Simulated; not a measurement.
**C6H6ClF9O3Si: one molecule under many settings**

How do the results and run time of C6H6ClF9O3Si respond when the settings are drawn wide?

Method: the settings change from run to run; program: unnamed code, Gaussian basis.

## Step 1: The relaxed structure

The structure was relaxed beforehand with PBE0-D4 in a triple-zeta def2 set.

SMILES `FC(F)(F)CO[Si](Cl)(OCC(F)(F)F)OCC(F)(F)F`, 26 atoms, charge 0, spin multiplicity 1.

Atoms are counted from 1 here; the program's logs count them from 0.

Bond lengths: F1–C2 1.343 Å, C2–F3 1.335 Å, C2–F4 1.332 Å, C2–C5 1.515 Å, C5–O6 1.393 Å, C5–H21 1.092 Å, C5–H22 1.094 Å, O6–Si7 1.628 Å, Si7–Cl8 2.036 Å, Si7–O9 1.613 Å, Si7–O15 1.617 Å, O9–C10 1.394 Å, C10–C11 1.514 Å, C10–H23 1.093 Å, C10–H24 1.092 Å, C11–F12 1.333 Å, C11–F13 1.335 Å, C11–F14 1.339 Å and more. Angles: F1–C2–F3 107.7°, F1–C2–F4 107.3°, F1–C2–C5 111.2°, F3–C2–F4 108.2°, F3–C2–C5 109.9°, F4–C2–C5 112.3°, C2–C5–O6 111.3°, C2–C5–H21 107.7°, C2–C5–H22 107.6°, O6–C5–H21 108.9°, O6–C5–H22 112.2°, H21–C5–H22 108.9°, C5–O6–Si7 130.4°, O6–Si7–Cl8 109.2°, O6–Si7–O9 113.2°, O6–Si7–O15 106.4°, Cl8–Si7–O9 109.3°, Cl8–Si7–O15 113.0° and more.

## Step 2: BLYP/def2-mTZVPP

in.yaml reads:

```yaml
crystal:
  periodic: [false, false, false]
  atoms:
    - {symbol: F, position_ang: [-1.343987, 1.599080, -2.109320]}
    - {symbol: C, position_ang: [-2.492450, 1.167957, -1.562916]}
    - {symbol: F, position_ang: [-3.398525, 1.077643, -2.539303]}
    - {symbol: F, position_ang: [-2.897624, 2.102222, -0.704784]}
    - {symbol: C, position_ang: [-2.312322, -0.182384, -0.900904]}
    - {symbol: O, position_ang: [-1.387438, -0.117846, 0.138584]}
    - {symbol: Si, position_ang: [0.237976, -0.197845, 0.111401]}
    - {symbol: Cl, position_ang: [0.827651, -1.285283, -1.506220]}
    - {symbol: O, position_ang: [0.946084, 1.250825, 0.068096]}
    - {symbol: C, position_ang: [1.570010, 1.943894, -0.967791]}
    - {symbol: C, position_ang: [3.038894, 2.127993, -0.648345]}
    - {symbol: F, position_ang: [3.225103, 2.810346, 0.481750]}
    - {symbol: F, position_ang: [3.666541, 0.956592, -0.521976]}
    - {symbol: F, position_ang: [3.627165, 2.806524, -1.641153]}
    - {symbol: O, position_ang: [0.684444, -0.862880, 1.515592]}
    - {symbol: C, position_ang: [-0.076912, -1.619714, 2.406535]}
    - {symbol: C, position_ang: [-0.109688, -3.082146, 2.012619]}
    - {symbol: F, position_ang: [-0.812830, -3.772790, 2.916902]}
    - {symbol: F, position_ang: [-0.697080, -3.255599, 0.820387]}
    - {symbol: F, position_ang: [1.107837, -3.614803, 1.939786]}
    - {symbol: H, position_ang: [-3.280109, -0.484638, -0.495817]}
    - {symbol: H, position_ang: [-2.013868, -0.894733, -1.676102]}
    - {symbol: H, position_ang: [1.504532, 1.420515, -1.925403]}
    - {symbol: H, position_ang: [1.120031, 2.933427, -1.072498]}
    - {symbol: H, position_ang: [-1.112171, -1.272396, 2.464494]}
    - {symbol: H, position_ang: [0.378728, -1.553970, 3.396407]}
basis:
  gaussian: {orbitals: def2-mTZVPP}
hamiltonian: {xc: {name: BLYP}}
output: {forces: true}
```

On the command line:

```
> dft run in.yaml --threads 10 --pin off --events-out ev --progress --plain --max-ram 110592MiB --backend cuda --devices 0, --max-vram 75GiB
```

What it wrote (excerpt; [...] marks lines left out):

```text
Functional definition: BLYP
  name "BLYP"
  cite "Becke, Phys. Rev. A 38, 3098 (1988) doi:10.1103/PhysRevA.38.3098"
  cite "Lee, Yang & Parr, Phys. Rev. B 37, 785 (1988) doi:10.1103/PhysRevB.37.785"
[...]
3779 factors; their error is unknown
[...]
mean field -57328.20283269 eV, -2106.7725956500 hartree, gradient 2.8e-5 eV, S^2 0.000000; 0 other end points of the search recorded, 0 dependent functions left out
[...]
reference -57328.20332982 eV, -2106.7726139192 hartree; 89, 89 occupied and 397, 397 virtual orbitals, 3779 factors
Total energy: -57328.20332982 eV, -2106.7726139192 hartree
Atom 0 at    -1.343987     1.599080    -2.109320 Å, force     1.256052     0.479263    -0.637989 eV/Å
Atom 1 at    -2.492450     1.167957    -1.562916 Å, force     0.055358    -0.708788     0.351330 eV/Å
Atom 2 at    -3.398525     1.077643    -2.539303 Å, force    -1.055675    -0.129079    -1.120118 eV/Å
Atom 3 at    -2.897624     2.102222    -0.704784 Å, force    -0.482741     1.044391     0.998326 eV/Å
Atom 4 at    -2.312322    -0.182384    -0.900904 Å, force    -0.451790    -0.338751    -0.331411 eV/Å
Atom 5 at    -1.387438    -0.117846     0.138584 Å, force    -0.224178     0.054374     0.717452 eV/Å
Atom 6 at     0.237976    -0.197845     0.111401 Å, force     0.035548    -0.068976    -0.096049 eV/Å
Atom 7 at     0.827651    -1.285283    -1.506220 Å, force     0.292765    -0.516564    -0.709532 eV/Å
[...]
Atom 10 at     3.038894     2.127993    -0.648345 Å, force    -0.768034    -0.086839    -0.155175 eV/Å
Atom 11 at     3.225103     2.810346     0.481750 Å, force     0.184713     0.790374     1.289506 eV/Å
Atom 12 at     3.666541     0.956592    -0.521976 Å, force     0.713180    -1.331808     0.135147 eV/Å
Atom 13 at     3.627165     2.806524    -1.641153 Å, force     0.655328     0.786405    -1.157381 eV/Å
Atom 14 at     0.684444    -0.862880     1.515592 Å, force     0.738197     0.238891     0.168292 eV/Å
Atom 15 at    -0.076912    -1.619714     2.406535 Å, force    -0.343702    -0.033249     0.559931 eV/Å
Atom 16 at    -0.109688    -3.082146     2.012619 Å, force     0.028713     0.751456     0.227662 eV/Å
Atom 17 at    -0.812830    -3.772790     2.916902 Å, force    -0.811315    -0.776672     1.062134 eV/Å
Atom 18 at    -0.697080    -3.255599     0.820387 Å, force    -0.671459    -0.208662    -1.316849 eV/Å
Atom 19 at     1.107837    -3.614803     1.939786 Å, force     1.404362    -0.589557    -0.058165 eV/Å
Atom 20 at    -3.280109    -0.484638    -0.495817 Å, force    -0.219042    -0.089241     0.088161 eV/Å
Atom 21 at    -2.013868    -0.894733    -1.676102 Å, force     0.033133    -0.171704    -0.155223 eV/Å
Atom 22 at     1.504532     1.420515    -1.925403 Å, force    -0.027508    -0.078598    -0.202738 eV/Å
Atom 23 at     1.120031     2.933427    -1.072498 Å, force    -0.108469     0.220849    -0.039881 eV/Å
Atom 24 at    -1.112171    -1.272396     2.464494 Å, force    -0.216374     0.088863     0.048297 eV/Å
Atom 25 at     0.378728    -1.553970     3.396407 Å, force     0.091946     0.034011     0.233175 eV/Å
Dipole moment:    -0.546905    -0.017326     0.027270 e Å
```

Run time: 2.6 s. Hardware: 1 × H100 with 10 threads, shared host.

Largest force 1.546 eV/Å, dipole 2.63 D.

## Step 3: PBEsol/def2-SVP

Set apart from the defaults: charge -1, multiplicity 2, atoms shaken by 0.08 Å, density fitting with cc-pVTZ-jkfit, D3(BJ) dispersion.

in.yaml reads:

```yaml
crystal:
  periodic: [false, false, false]
  atoms:
    - {symbol: F, position_ang: [-1.324522, 1.570312, -2.096453]}
    - {symbol: C, position_ang: [-2.511942, 1.115367, -1.467402]}
    - {symbol: F, position_ang: [-3.372796, 1.067934, -2.568262]}
    - {symbol: F, position_ang: [-2.814345, 2.035771, -0.647811]}
    - {symbol: C, position_ang: [-2.342807, -0.335465, -0.925656]}
    - {symbol: O, position_ang: [-1.274129, -0.038150, 0.246143]}
    - {symbol: Si, position_ang: [0.215302, -0.157500, 0.102986]}
    - {symbol: Cl, position_ang: [0.865410, -1.184236, -1.547822]}
    - {symbol: O, position_ang: [0.985112, 1.213078, -0.006594]}
    - {symbol: C, position_ang: [1.456767, 1.841205, -0.992224]}
    - {symbol: C, position_ang: [3.004449, 2.308716, -0.616858]}
    - {symbol: F, position_ang: [3.308606, 2.892756, 0.514039]}
    - {symbol: F, position_ang: [3.664964, 1.009398, -0.605073]}
    - {symbol: F, position_ang: [3.597825, 2.685317, -1.672890]}
    - {symbol: O, position_ang: [0.839067, -0.991411, 1.481607]}
    - {symbol: C, position_ang: [-0.053093, -1.664698, 2.400104]}
    - {symbol: C, position_ang: [-0.096583, -3.221048, 1.956426]}
    - {symbol: F, position_ang: [-0.897753, -3.738000, 2.932723]}
    - {symbol: F, position_ang: [-0.641850, -3.122585, 0.814163]}
    - {symbol: F, position_ang: [1.035973, -3.490676, 1.797004]}
    - {symbol: H, position_ang: [-3.214029, -0.484376, -0.521281]}
    - {symbol: H, position_ang: [-2.012366, -0.780071, -1.786399]}
    - {symbol: H, position_ang: [1.561181, 1.418026, -2.001611]}
    - {symbol: H, position_ang: [1.040318, 2.951523, -1.100197]}
    - {symbol: H, position_ang: [-1.239002, -1.319913, 2.377910]}
    - {symbol: H, position_ang: [0.350142, -1.624266, 3.284404]}
basis:
  gaussian: {orbitals: def2-SVP, fitting: {mean_field: cc-pVTZ-jkfit}}
total_charge: -1
magnetization: {spin_polarized: true, initial_magnetization: 1}
hamiltonian: {xc: {name: PBEsol}, dispersion: d3bj}
```

On the command line:

```
> dft run in.yaml --threads 10 --pin off --events-out ev --progress --plain --max-ram 110592MiB --backend cpu
```

What it wrote:

```text
Functional definition: PBEsol
  name "PBEsol"
  cite "Perdew et al., Phys. Rev. Lett. 100, 136406 (2008) doi:10.1103/PhysRevLett.100.136406"
  cite "Perdew, Burke & Ernzerhof, Phys. Rev. Lett. 77, 3865 (1996) doi:10.1103/PhysRevLett.77.3865"
  parent pbesol
  exchange = pbesol_x
  correlation = pbesol_c
1844 factors; integrals over basis functions are off by at most 1.2e-1 eV
mean field evaluation 1: about -57062.0064 eV, gradient 6.8e1 eV
mean field evaluation 2: about -56953.4762 eV, gradient 1.6e2 eV
mean field evaluation 4: about -57080.1712 eV, gradient 1.2e1 eV
mean field evaluation 8: about -57080.7552 eV, gradient 3.4e-1 eV
mean field evaluation 16: about -57080.7599 eV, gradient 9.1e-4 eV
mean field evaluation 32: about -57078.7529 eV, gradient 4.4e0 eV
mean field -57080.75989493 eV, -2097.6792354099 hartree, gradient 1.6e-5 eV, S^2 0.751302; 4 other end points of the search recorded, 0 dependent functions left out
reference -57080.75993528 eV, -2097.6792368928 hartree; 90, 89 occupied and 228, 229 virtual orbitals, 1844 factors
Total energy: -57081.11568024 eV, -2097.6923102789 hartree
```

Run time: 8 s. Hardware: 10 threads, shared host.

⟨S²⟩ 0.751.

## Step 4: r2SCANh/cc-pVDZ

Set apart from the defaults: atoms shaken by 0.15 Å, relativity set to scalar, the search for lower states set to light.

in.yaml reads:

```yaml
crystal:
  periodic: [false, false, false]
  atoms:
    - {symbol: F, position_ang: [-1.253929, 1.515130, -2.223808]}
    - {symbol: C, position_ang: [-2.499356, 1.244807, -1.409522]}
    - {symbol: F, position_ang: [-3.541576, 1.059836, -2.242861]}
    - {symbol: F, position_ang: [-3.077815, 2.224409, -0.818452]}
    - {symbol: C, position_ang: [-2.272176, -0.093890, -1.046786]}
    - {symbol: O, position_ang: [-1.373603, -0.083404, 0.224000]}
    - {symbol: Si, position_ang: [0.391508, -0.138549, -0.027990]}
    - {symbol: Cl, position_ang: [0.774803, -1.376589, -1.526426]}
    - {symbol: O, position_ang: [0.943873, 1.171596, 0.351720]}
    - {symbol: C, position_ang: [1.750135, 1.792147, -1.165843]}
    - {symbol: C, position_ang: [3.077529, 2.213777, -0.628158]}
    - {symbol: F, position_ang: [3.065007, 2.908658, 0.392334]}
    - {symbol: F, position_ang: [3.848730, 0.636114, -0.689726]}
    - {symbol: F, position_ang: [3.668885, 2.875137, -1.501972]}
    - {symbol: O, position_ang: [0.690620, -0.740645, 1.376891]}
    - {symbol: C, position_ang: [-0.136610, -1.722020, 2.364126]}
    - {symbol: C, position_ang: [-0.147707, -3.175588, 2.174558]}
    - {symbol: F, position_ang: [-0.975639, -3.810652, 2.736871]}
    - {symbol: F, position_ang: [-0.732323, -3.482595, 0.738782]}
    - {symbol: F, position_ang: [1.204300, -3.479399, 2.063536]}
    - {symbol: H, position_ang: [-3.150869, -0.296496, -0.645559]}
    - {symbol: H, position_ang: [-1.976366, -0.725290, -1.753716]}
    - {symbol: H, position_ang: [1.575477, 1.481470, -1.782515]}
    - {symbol: H, position_ang: [0.905068, 2.876096, -0.972345]}
    - {symbol: H, position_ang: [-1.100671, -1.403468, 2.291860]}
    - {symbol: H, position_ang: [0.417051, -1.739854, 3.293698]}
basis:
  gaussian: {orbitals: cc-pVDZ}
hamiltonian: {xc: {name: r2SCANh}, pseudopotentials: {relativity: scalar}}
scf: {lower_state_search: light}
```

Launched as before.

What it wrote (excerpt; [...] marks lines left out):

```text
Functional definition: r2SCANh
  name "r2SCANh"
  cite "Bursch, Neugebauer, Ehlert & Grimme, J. Chem. Phys. 156, 134105 (2022) doi:10.1063/5.0086040"
  cite "Furness, Kaplan, Ning, Perdew & Sun, J. Phys. Chem. Lett. 11, 8208 (2020) doi:10.1021/acs.jpclett.0c02405"
  cite "Furness, Kaplan, Ning, Perdew & Sun, J. Phys. Chem. Lett. 11, 9248 (2020) doi:10.1021/acs.jpclett.0c03077"
  parent r2scan
[...]
2962 factors; integrals over basis functions are off by at most 9.3e-4 eV
[...]
mean field -57356.97631029 eV, -2107.8300014484 hartree, gradient 4.5e-5 eV, S^2 0.000000; 0 other end points of the search recorded, 0 dependent functions left out
reference -57356.97632011 eV, -2107.8300018092 hartree; 89, 89 occupied and 229, 229 virtual orbitals, 2962 factors
Total energy: -57356.97632011 eV, -2107.8300018092 hartree
Relativity: scalar
```

Run time: 8 s. Hardware: 10 threads, shared host.

## Step 5: rPW86-PBE/STO-3G

Set apart from the defaults: D3(BJ) with three-body dispersion.

in.yaml reads:

```yaml
crystal:
  periodic: [false, false, false]
  atoms:
    - {symbol: F, position_ang: [-1.343987, 1.599080, -2.109320]}
    - {symbol: C, position_ang: [-2.492450, 1.167957, -1.562916]}
    - {symbol: F, position_ang: [-3.398525, 1.077643, -2.539303]}
    - {symbol: F, position_ang: [-2.897624, 2.102222, -0.704784]}
    - {symbol: C, position_ang: [-2.312322, -0.182384, -0.900904]}
    - {symbol: O, position_ang: [-1.387438, -0.117846, 0.138584]}
    - {symbol: Si, position_ang: [0.237976, -0.197845, 0.111401]}
    - {symbol: Cl, position_ang: [0.827651, -1.285283, -1.506220]}
    - {symbol: O, position_ang: [0.946084, 1.250825, 0.068096]}
    - {symbol: C, position_ang: [1.570010, 1.943894, -0.967791]}
    - {symbol: C, position_ang: [3.038894, 2.127993, -0.648345]}
    - {symbol: F, position_ang: [3.225103, 2.810346, 0.481750]}
    - {symbol: F, position_ang: [3.666541, 0.956592, -0.521976]}
    - {symbol: F, position_ang: [3.627165, 2.806524, -1.641153]}
    - {symbol: O, position_ang: [0.684444, -0.862880, 1.515592]}
    - {symbol: C, position_ang: [-0.076912, -1.619714, 2.406535]}
    - {symbol: C, position_ang: [-0.109688, -3.082146, 2.012619]}
    - {symbol: F, position_ang: [-0.812830, -3.772790, 2.916902]}
    - {symbol: F, position_ang: [-0.697080, -3.255599, 0.820387]}
    - {symbol: F, position_ang: [1.107837, -3.614803, 1.939786]}
    - {symbol: H, position_ang: [-3.280109, -0.484638, -0.495817]}
    - {symbol: H, position_ang: [-2.013868, -0.894733, -1.676102]}
    - {symbol: H, position_ang: [1.504532, 1.420515, -1.925403]}
    - {symbol: H, position_ang: [1.120031, 2.933427, -1.072498]}
    - {symbol: H, position_ang: [-1.112171, -1.272396, 2.464494]}
    - {symbol: H, position_ang: [0.378728, -1.553970, 3.396407]}
basis:
  gaussian: {orbitals: STO-3G}
hamiltonian: {xc: {name: rPW86-PBE}, dispersion: d3bjatm}
output: {forces: true}
```

Same command.

What it wrote (excerpt; [...] marks lines left out):

```text
Functional definition: rPW86-PBE
  name "rPW86-PBE"
  cite "Murray, Lee & Langreth, J. Chem. Theory Comput. 5, 2754 (2009) doi:10.1021/ct900365q"
  cite "Perdew, Burke & Ernzerhof, Phys. Rev. Lett. 77, 3865 (1996) doi:10.1103/PhysRevLett.77.3865"
  parent pbe
[...]
1637 factors; integrals over basis functions are off by at most 3.6e-5 eV
[...]
mean field -56642.66318717 eV, -2081.5794783524 hartree, gradient 1.0e-5 eV, S^2 0.000000; 0 other end points of the search recorded, 0 dependent functions left out
[...]
reference -56642.66328349 eV, -2081.5794818921 hartree; 89, 89 occupied and 25, 25 virtual orbitals, 1637 factors
Total energy: -56643.44847585 eV, -2081.6083371790 hartree
Atom 0 at    -1.343987     1.599080    -2.109320 Å, force     4.448699     1.258784    -1.804359 eV/Å
Atom 1 at    -2.492450     1.167957    -1.562916 Å, force     0.050730    -0.571821    -0.113334 eV/Å
[...]
Atom 16 at    -0.109688    -3.082146     2.012619 Å, force    -0.281846     0.369244     0.224204 eV/Å
Atom 17 at    -0.812830    -3.772790     2.916902 Å, force    -2.730529    -2.486394     3.600265 eV/Å
Atom 18 at    -0.697080    -3.255599     0.820387 Å, force    -2.201762    -0.198642    -4.510364 eV/Å
Atom 19 at     1.107837    -3.614803     1.939786 Å, force     4.953759    -1.742924    -0.200358 eV/Å
Atom 20 at    -3.280109    -0.484638    -0.495817 Å, force    -0.984893    -0.487554     0.377010 eV/Å
Atom 21 at    -2.013868    -0.894733    -1.676102 Å, force     0.097306    -0.876608    -0.876203 eV/Å
Atom 22 at     1.504532     1.420515    -1.925403 Å, force    -0.137895    -0.378799    -1.174426 eV/Å
Atom 23 at     1.120031     2.933427    -1.072498 Å, force    -0.560419     1.041470    -0.292316 eV/Å
Atom 24 at    -1.112171    -1.272396     2.464494 Å, force    -1.150241     0.352707     0.340119 eV/Å
Atom 25 at     0.378728    -1.553970     3.396407 Å, force     0.365368     0.204606     1.077052 eV/Å
Dipole moment:    -0.392290     0.184977     0.216804 e Å
```

Wall time 3.1 s (10 threads, shared host).

Largest force 5.260 eV/Å, dipole 2.33 D.

## Step 6: wB97X-V/aug-cc-pVTZ

Options: unrestricted orbitals.

in.yaml, as its differences from that of step 5:

```diff
@@ -30,4 +30,4 @@
 basis:
-  gaussian: {orbitals: STO-3G}
-hamiltonian: {xc: {name: rPW86-PBE}, dispersion: d3bjatm}
-output: {forces: true}
+  gaussian: {orbitals: aug-cc-pVTZ}
+magnetization: {spin_polarized: true, initial_magnetization: 0}
+hamiltonian: {xc: {name: wB97X-V}}
```

On the command line:

```
> dft run in.yaml --threads 10 --pin off --events-out ev --progress --plain --max-ram 110592MiB --backend cuda --devices 0, --max-vram 75GiB
```

What it wrote (excerpt; [...] marks lines left out):

```text
Functional definition: wB97X-V
  name "wB97X-V"
  cite "Mardirossian & Head-Gordon, Phys. Chem. Chem. Phys. 16, 9904 (2014) doi:10.1039/C3CP54374A"
  cite "Becke, J. Chem. Phys. 107, 8554 (1997) doi:10.1063/1.475007"
  cite "Vydrov & Van Voorhis, J. Chem. Phys. 133, 244103 (2010) doi:10.1063/1.3521275"
[...]
      + integral(e_c_pw_opposite_spin*poly(b97_u_opposite, cos0, cos1)) + vv10(b, c)
4776 factors; their error is unknown
1257 factors; integrals over basis functions are off by at most 1.9e-5 eV
[...]
mean field -57319.98291773 eV, -2106.4705193468 hartree, gradient 5.5e-5 eV, S^2 0.000000; 0 other end points of the search recorded, 0 dependent functions left out
reference -57319.98291304 eV, -2106.4705191744 hartree; 89, 89 occupied and 977, 977 virtual orbitals, 4776 factors
Total energy: -57319.98291304 eV, -2106.4705191744 hartree
```

Wall time 11 s (1 × H100 with 10 threads, shared host).

⟨S²⟩ 0.000.

## Step 7: rPW86-PBE/aug-cc-pVDZ

Options: charge -1, multiplicity 2, coordinates scaled by 1.25, the search for lower states set to off.

in.yaml reads:

```yaml
crystal:
  periodic: [false, false, false]
  atoms:
    - {symbol: F, position_ang: [-1.679983, 1.998849, -2.636650]}
    - {symbol: C, position_ang: [-3.115563, 1.459946, -1.953645]}
    - {symbol: F, position_ang: [-4.248157, 1.347053, -3.174129]}
    - {symbol: F, position_ang: [-3.622030, 2.627778, -0.880980]}
    - {symbol: C, position_ang: [-2.890402, -0.227979, -1.126130]}
    - {symbol: O, position_ang: [-1.734297, -0.147307, 0.173230]}
    - {symbol: Si, position_ang: [0.297470, -0.247306, 0.139251]}
    - {symbol: Cl, position_ang: [1.034563, -1.606604, -1.882774]}
    - {symbol: O, position_ang: [1.182604, 1.563531, 0.085120]}
    - {symbol: C, position_ang: [1.962512, 2.429868, -1.209739]}
    - {symbol: C, position_ang: [3.798617, 2.659991, -0.810431]}
    - {symbol: F, position_ang: [4.031379, 3.512933, 0.602187]}
    - {symbol: F, position_ang: [4.583176, 1.195740, -0.652470]}
    - {symbol: F, position_ang: [4.533956, 3.508155, -2.051441]}
    - {symbol: O, position_ang: [0.855555, -1.078600, 1.894489]}
    - {symbol: C, position_ang: [-0.096140, -2.024643, 3.008169]}
    - {symbol: C, position_ang: [-0.137110, -3.852682, 2.515774]}
    - {symbol: F, position_ang: [-1.016038, -4.715988, 3.646128]}
    - {symbol: F, position_ang: [-0.871350, -4.069499, 1.025484]}
    - {symbol: F, position_ang: [1.384796, -4.518504, 2.424732]}
    - {symbol: H, position_ang: [-4.100137, -0.605797, -0.619771]}
    - {symbol: H, position_ang: [-2.517335, -1.118417, -2.095128]}
    - {symbol: H, position_ang: [1.880665, 1.775643, -2.406754]}
    - {symbol: H, position_ang: [1.400039, 3.666783, -1.340623]}
    - {symbol: H, position_ang: [-1.390213, -1.590495, 3.080617]}
    - {symbol: H, position_ang: [0.473410, -1.942463, 4.245509]}
basis:
  gaussian: {orbitals: aug-cc-pVDZ}
total_charge: -1
magnetization: {spin_polarized: true, initial_magnetization: 1}
hamiltonian: {xc: {name: rPW86-PBE}}
scf: {lower_state_search: off}
```

Launched as before.

What it wrote (excerpt; [...] marks lines left out):

```text
Functional definition: rPW86-PBE
  name "rPW86-PBE"
  cite "Murray, Lee & Langreth, J. Chem. Theory Comput. 5, 2754 (2009) doi:10.1021/ct900365q"
  cite "Perdew, Burke & Ernzerhof, Phys. Rev. Lett. 77, 3865 (1996) doi:10.1103/PhysRevLett.77.3865"
  parent pbe
[...]
4573 factors; their error is unknown
[...]
mean field -57384.97092862 eV, -2108.8587846963 hartree, gradient 9.3e-7 eV, S^2 0.752156; 0 other end points of the search recorded, 0 dependent functions left out
reference -57384.97122648 eV, -2108.8587956426 hartree; 90, 89 occupied and 432, 433 virtual orbitals, 4573 factors
Total energy: -57384.97122648 eV, -2108.8587956426 hartree
Checks for a lower state left out: stability, starts, cluster_reference, orbital_swaps, neighbouring_geometries, increment
```

Wall time 3.7 s (1 × H100 with 10 threads, shared host).

⟨S²⟩ 0.752.

[end of part 1 of 2]

Hardware used for the timed runs behind this: 10 threads (processor not recorded), plus one NVIDIA H100 GPU for 3 of the runs. The program was a development build.
